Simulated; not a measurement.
# CH₆SSi₂: single points with varied inputs

How do the results and run time of CH₆SSi₂ respond when the settings are drawn wide?

Computed with an electronic-structure code, Gaussian basis. Level: the settings change from run to run.

## (1) The geometry

An earlier PBE0-D4 in a triple-zeta def2 set relaxation fixed the geometry.

SMILES `S[SiH]1C[SiH2]1`, 10 atoms, charge 0, spin multiplicity 1.

Atoms are counted from 1 here; the program's logs count them from 0.

Bond lengths: S1–Si2 2.126 Å, S1–H5 1.346 Å, Si2–C3 1.892 Å, Si2–Si4 2.244 Å, Si2–H6 1.482 Å, C3–Si4 1.901 Å, C3–H7 1.089 Å, C3–H8 1.088 Å, Si4–H9 1.481 Å, Si4–H10 1.482 Å. Angles: Si2–S1–H5 95.6°, S1–Si2–C3 117.4°, S1–Si2–Si4 118.3°, S1–Si2–H6 114.5°, C3–Si2–Si4 53.9°, C3–Si2–H6 115.5°, Si4–Si2–H6 123.1°, Si2–C3–Si4 72.5°, Si2–C3–H7 116.9°, Si2–C3–H8 117.2°, Si4–C3–H7 117.1°, Si4–C3–H8 116.7°, H7–C3–H8 111.6°, Si2–Si4–C3 53.5°, Si2–Si4–H9 121.3°, Si2–Si4–H10 122.0°, C3–Si4–H9 116.3°, C3–Si4–H10 116.4° and more.

## (2) B97M-V/cc-pVDZ

Options: relativity set to none.

File in.yaml:

```yaml
crystal:
  periodic: [false, false, false]
  atoms:
    - {symbol: S, position_ang: [-2.557114, 0.101135, -0.322953]}
    - {symbol: Si, position_ang: [-0.628630, 0.573129, 0.436897]}
    - {symbol: C, position_ang: [0.860763, 0.175663, -0.659772]}
    - {symbol: Si, position_ang: [0.831267, -1.101948, 0.747638]}
    - {symbol: H, position_ang: [-2.629576, 1.153760, -1.158300]}
    - {symbol: H, position_ang: [-0.555095, 1.857181, 1.173751]}
    - {symbol: H, position_ang: [1.678645, 0.894212, -0.659320]}
    - {symbol: H, position_ang: [0.656059, -0.196680, -1.661222]}
    - {symbol: H, position_ang: [0.499912, -2.493401, 0.365072]}
    - {symbol: H, position_ang: [1.926970, -1.014054, 1.741408]}
basis:
  gaussian: {orbitals: cc-pVDZ}
hamiltonian: {xc: {name: B97M-V}, pseudopotentials: {relativity: none}}
```

Run with:

```
dft run in.yaml --threads 2 --pin off --events-out ev --progress --plain --max-ram 4352MiB
```

The log of the run:

```text
Functional definition: B97M-V
  name "B97M-V"
  cite "Mardirossian & Head-Gordon, J. Chem. Phys. 142, 074111 (2015) doi:10.1063/1.4907719"
  cite "Becke, J. Chem. Phys. 107, 8554 (1997) doi:10.1063/1.475007"
  cite "Vydrov & Van Voorhis, J. Chem. Phys. 133, 244103 (2010) doi:10.1063/1.3521275"
  # Of w^i u^j: cxij and so on, Table III.
  parameter cx00 = 1.000
  parameter cx01 = 1.308
  parameter cx02 = 1.901
  parameter cx10 = 0.416
  parameter cx11 = 3.070
  parameter css00 = 1.000
  parameter css02 = -1.855
  parameter css10 = -5.668
  parameter css32 = -20.497
  parameter css42 = -20.364
  parameter cos00 = 1.000
  parameter cos01 = 1.573
  parameter cos03 = -6.298
  parameter cos10 = 2.535
  parameter cos32 = -6.427
  parameter b = 6.0
  parameter c = 0.01
  gx(w, u) = cx00 + cx01*u + cx02*u^2 + (cx10 + cx11*u)*w
  gss(w, u) = css00 + css02*u^2 + css10*w + (css32*w^3 + css42*w^4)*u^2
  gos(w, u) = cos00 + cos01*u + cos03*u^3 + cos10*w + cos32*w^3*u^2
  exchange = spin_sum(e_x_unif_s*gx(b97_w, b97_u_x))
  correlation = spin_sum(e_c_pw_mod_same_spin*gss(b97_w, b97_u_same))
      + integral(e_c_pw_mod_opposite_spin*gos(b97_w_opposite, b97_u_opposite)) + vv10(b, c)
1255 factors; their error is unknown
mean field evaluation 1: about -27712.2185 eV, gradient 4.9e1 eV
mean field evaluation 2: about -27700.0043 eV, gradient 7.4e1 eV
mean field evaluation 4: about -27718.3859 eV, gradient 3.9e0 eV
mean field evaluation 8: about -27718.4419 eV, gradient 7.4e-2 eV
mean field evaluation 16: about -27718.4085 eV, gradient 5.4e-5 eV
mean field -27718.40848213 eV, -1018.6327235062 hartree, gradient 5.4e-5 eV, S^2 0.000000; 0 other end points of the search recorded, 0 dependent functions left out
reference -27718.40853803 eV, -1018.6327255604 hartree; 28, 28 occupied and 70, 70 virtual orbitals, 1255 factors
Total energy: -27718.40853803 eV, -1018.6327255604 hartree
```

Run time: 5.5 s. Hardware: 2 threads of AMD EPYC 7B13, shared host.

## (3) BHLYP/6-31G*

Options: D3(BJ) dispersion.

Changes to in.yaml since step 2:

```diff
@@ -14,3 +14,4 @@
 basis:
-  gaussian: {orbitals: cc-pVDZ}
-hamiltonian: {xc: {name: B97M-V}, pseudopotentials: {relativity: none}}
+  gaussian: {orbitals: "6-31G*"}
+hamiltonian: {xc: {name: BHLYP}, dispersion: d3bj}
+output: {forces: true}
```

Same command.

The log of the run:

```text
Functional definition: BHLYP
  name "BHLYP"
  cite "Becke, J. Chem. Phys. 98, 1372 (1993) doi:10.1063/1.464304"
  cite "Becke, Phys. Rev. A 38, 3098 (1988) doi:10.1103/PhysRevA.38.3098"
  cite "Lee, Yang & Parr, Phys. Rev. B 37, 785 (1988) doi:10.1103/PhysRevB.37.785"
  parameter a = 0.5
  exchange = (1 - a)*b88_x + a*exact_x
  correlation = lyp_c
830 factors; integrals over basis functions are off by at most 7.0e-4 eV
mean field evaluation 1: about -27718.8681 eV, gradient 3.6e1 eV
mean field evaluation 2: about -27718.8490 eV, gradient 3.5e1 eV
mean field evaluation 4: about -27722.1373 eV, gradient 1.1e0 eV
mean field evaluation 8: about -27722.6313 eV, gradient 2.0e-1 eV
mean field evaluation 16: about -27722.6316 eV, gradient 7.2e-5 eV
mean field -27722.63156127 eV, -1018.7879188020 hartree, gradient 7.2e-5 eV, S^2 0.000000; 0 other end points of the search recorded, 0 dependent functions left out
the calculation of the forces begins
reference -27722.63174053 eV, -1018.7879253897 hartree; 28, 28 occupied and 56, 56 virtual orbitals, 830 factors
Total energy: -27723.05373112 eV, -1018.8034332578 hartree
Atom 0 at    -2.557114     0.101135    -0.322953 Å, force    -0.074916     0.209257    -0.184604 eV/Å
Atom 1 at    -0.628630     0.573129     0.436897 Å, force     0.181584     0.108551     0.287368 eV/Å
Atom 2 at     0.860763     0.175663    -0.659772 Å, force     0.107079     0.093083    -0.261698 eV/Å
Atom 3 at     0.831267    -1.101948     0.747638 Å, force     0.094469    -0.193006     0.131669 eV/Å
Atom 4 at    -2.629576     1.153760    -1.158300 Å, force    -0.075711    -0.166992     0.074102 eV/Å
Atom 5 at    -0.555095     1.857181     1.173751 Å, force    -0.043300    -0.172336    -0.110954 eV/Å
Atom 6 at     1.678645     0.894212    -0.659320 Å, force    -0.135373    -0.114627    -0.021497 eV/Å
Atom 7 at     0.656059    -0.196680    -1.661222 Å, force     0.056060     0.068159     0.154160 eV/Å
Atom 8 at     0.499912    -2.493401     0.365072 Å, force     0.040696     0.185271     0.060382 eV/Å
Atom 9 at     1.926970    -1.014054     1.741408 Å, force    -0.150588    -0.017360    -0.128927 eV/Å
Dipole moment:     0.249996     0.190415    -0.128639 e Å
```

Run time: 2 s. Hardware: 2 threads of AMD EPYC 7B13, shared host.

Largest force 0.357 eV/Å, dipole 1.63 D.

## (4) revPBE0/6-31G*

This run has D3(BJ) with three-body dispersion.

Changes to in.yaml since step 3:

```diff
@@ -15,3 +15,3 @@
   gaussian: {orbitals: "6-31G*"}
-hamiltonian: {xc: {name: BHLYP}, dispersion: d3bj}
+hamiltonian: {xc: {name: revPBE0}, dispersion: d3bjatm}
 output: {forces: true}
```

The command is unchanged.

The log of the run:

```text
Functional definition: revPBE0
  name "revPBE0"
  cite "Zhang & Yang, Phys. Rev. Lett. 80, 890 (1998) doi:10.1103/PhysRevLett.80.890"
  cite "Adamo & Barone, J. Chem. Phys. 110, 6158 (1999) doi:10.1063/1.478522"
  cite "Perdew, Burke & Ernzerhof, Phys. Rev. Lett. 77, 3865 (1996) doi:10.1103/PhysRevLett.77.3865"
  parameter a = 0.25
  parameter kappa = 1.245
  parameter beta = 0.06672455060314922
  exchange = (1 - a)*pbe_x(kappa = kappa, mu = beta*pi^2/3) + a*exact_x
  correlation = pbe_c(beta = beta)
830 factors; integrals over basis functions are off by at most 7.0e-4 eV
mean field evaluation 1: about -27713.9834 eV, gradient 4.2e1 eV
mean field evaluation 2: about -27710.0634 eV, gradient 5.3e1 eV
mean field evaluation 4: about -27718.3096 eV, gradient 2.0e0 eV
mean field evaluation 8: about -27718.5600 eV, gradient 2.4e-1 eV
mean field evaluation 16: about -27718.5602 eV, gradient 8.1e-5 eV
mean field -27718.56020392 eV, -1018.6382991790 hartree, gradient 1.5e-5 eV, S^2 0.000000; 0 other end points of the search recorded, 0 dependent functions left out
the calculation of the forces begins
reference -27718.56023971 eV, -1018.6383004944 hartree; 28, 28 occupied and 56, 56 virtual orbitals, 830 factors
Total energy: -27719.12394315 eV, -1018.6590162138 hartree
Atom 0 at    -2.557114     0.101135    -0.322953 Å, force    -0.165371    -0.068737    -0.037288 eV/Å
Atom 1 at    -0.628630     0.573129     0.436897 Å, force    -0.004242     0.069255     0.232387 eV/Å
Atom 2 at     0.860763     0.175663    -0.659772 Å, force     0.105945     0.082419    -0.215892 eV/Å
Atom 3 at     0.831267    -1.101948     0.747638 Å, force     0.047392    -0.189859     0.160443 eV/Å
Atom 4 at    -2.629576     1.153760    -1.158300 Å, force    -0.060214     0.053285    -0.087518 eV/Å
Atom 5 at    -0.555095     1.857181     1.173751 Å, force    -0.006160     0.056947     0.037105 eV/Å
Atom 6 at     1.678645     0.894212    -0.659320 Å, force     0.088218     0.084557    -0.010337 eV/Å
Atom 7 at     0.656059    -0.196680    -1.661222 Å, force    -0.014654    -0.044946    -0.113797 eV/Å
Atom 8 at     0.499912    -2.493401     0.365072 Å, force    -0.032709    -0.058785    -0.017547 eV/Å
Atom 9 at     1.926970    -1.014054     1.741408 Å, force     0.041795     0.015864     0.052445 eV/Å
Dipole moment:     0.253555     0.199350    -0.160509 e Å
```

Run time: 1.9 s. Hardware: 2 threads of AMD EPYC 7B13, shared host.

Largest force 0.254 eV/Å, dipole 1.73 D.

## (5) RPBE/cc-pVTZ

Set apart from the defaults: a grid of angular degree 47, D4 dispersion.

Changes to in.yaml since step 4:

```diff
@@ -14,4 +14,3 @@
 basis:
-  gaussian: {orbitals: "6-31G*"}
-hamiltonian: {xc: {name: revPBE0}, dispersion: d3bjatm}
-output: {forces: true}
+  gaussian: {orbitals: cc-pVTZ, final_grid: {core_spheres: 20, valence_spheres: 16, degree: 47}}
+hamiltonian: {xc: {name: RPBE}, dispersion: d4}
```

Same command.

The log of the run:

```text
Functional definition: RPBE
  name "RPBE"
  cite "Hammer, Hansen & Nørskov, Phys. Rev. B 59, 7413 (1999) doi:10.1103/PhysRevB.59.7413"
  cite "Perdew, Burke & Ernzerhof, Phys. Rev. Lett. 77, 3865 (1996) doi:10.1103/PhysRevLett.77.3865"
  parameter kappa = 0.804
  parameter beta = 0.06672455060314922
  exchange = rpbe_x(kappa = kappa, mu = beta*pi^2/3)
  correlation = pbe_c(beta = beta)
1342 factors; their error is unknown
mean field evaluation 1: about -27714.2997 eV, gradient 6.4e1 eV
mean field evaluation 2: about -27685.3901 eV, gradient 1.0e2 eV
mean field evaluation 4: about -27724.1601 eV, gradient 9.2e0 eV
mean field evaluation 8: about -27724.4012 eV, gradient 2.5e-1 eV
mean field evaluation 16: about -27724.3383 eV, gradient 4.0e-4 eV
mean field -27724.33827177 eV, -1018.8506392560 hartree, gradient 3.1e-5 eV, S^2 0.000000; 0 other end points of the search recorded, 0 dependent functions left out
reference -27724.33831570 eV, -1018.8506408707 hartree; 28, 28 occupied and 188, 188 virtual orbitals, 1342 factors
Total energy: -27725.18744598 eV, -1018.8818458328 hartree
```

Run time: 4.5 s. Hardware: 2 threads of AMD EPYC 7B13, shared host.

## (6) r2SCAN0/6-31G*

This run has D4 dispersion.

Changes to in.yaml since step 5:

```diff
@@ -14,3 +14,3 @@
 basis:
-  gaussian: {orbitals: cc-pVTZ, final_grid: {core_spheres: 20, valence_spheres: 16, degree: 47}}
-hamiltonian: {xc: {name: RPBE}, dispersion: d4}
+  gaussian: {orbitals: "6-31G*"}
+hamiltonian: {xc: {name: r2SCAN0}, dispersion: d4}
```

The command is unchanged.

The log of the run:

```text
Functional definition: r2SCAN0
  name "r2SCAN0"
  cite "Bursch, Neugebauer, Ehlert & Grimme, J. Chem. Phys. 156, 134105 (2022) doi:10.1063/5.0086040"
  cite "Furness, Kaplan, Ning, Perdew & Sun, J. Phys. Chem. Lett. 11, 8208 (2020) doi:10.1021/acs.jpclett.0c02405"
  cite "Furness, Kaplan, Ning, Perdew & Sun, J. Phys. Chem. Lett. 11, 9248 (2020) doi:10.1021/acs.jpclett.0c03077"
  parent r2scan
  parameter a = 0.25
  parameter k0 = 0.174
  parameter k1 = 0.065
  parameter a1 = 4.9479
  exchange = (1 - a)*r2scan_x(k0 = k0, k1 = k1, a1 = a1) + a*exact_x
  correlation = r2scan_c
830 factors; integrals over basis functions are off by at most 7.0e-4 eV
mean field evaluation 1: about -27716.1392 eV, gradient 4.0e1 eV
mean field evaluation 2: about -27713.4720 eV, gradient 4.8e1 eV
mean field evaluation 4: about -27720.1157 eV, gradient 1.6e0 eV
mean field evaluation 8: about -27720.3572 eV, gradient 2.3e-1 eV
mean field evaluation 16: about -27720.3574 eV, gradient 5.5e-5 eV
mean field -27720.35739728 eV, -1018.7043448169 hartree, gradient 5.5e-5 eV, S^2 0.000000; 0 other end points of the search recorded, 0 dependent functions left out
reference -27720.35740581 eV, -1018.7043451306 hartree; 28, 28 occupied and 56, 56 virtual orbitals, 830 factors
Total energy: -27720.43209863 eV, -1018.7070900409 hartree
```

Run time: 2.5 s. Hardware: 2 threads of AMD EPYC 7B13, shared host.

(Continued in part 2 of 2.)
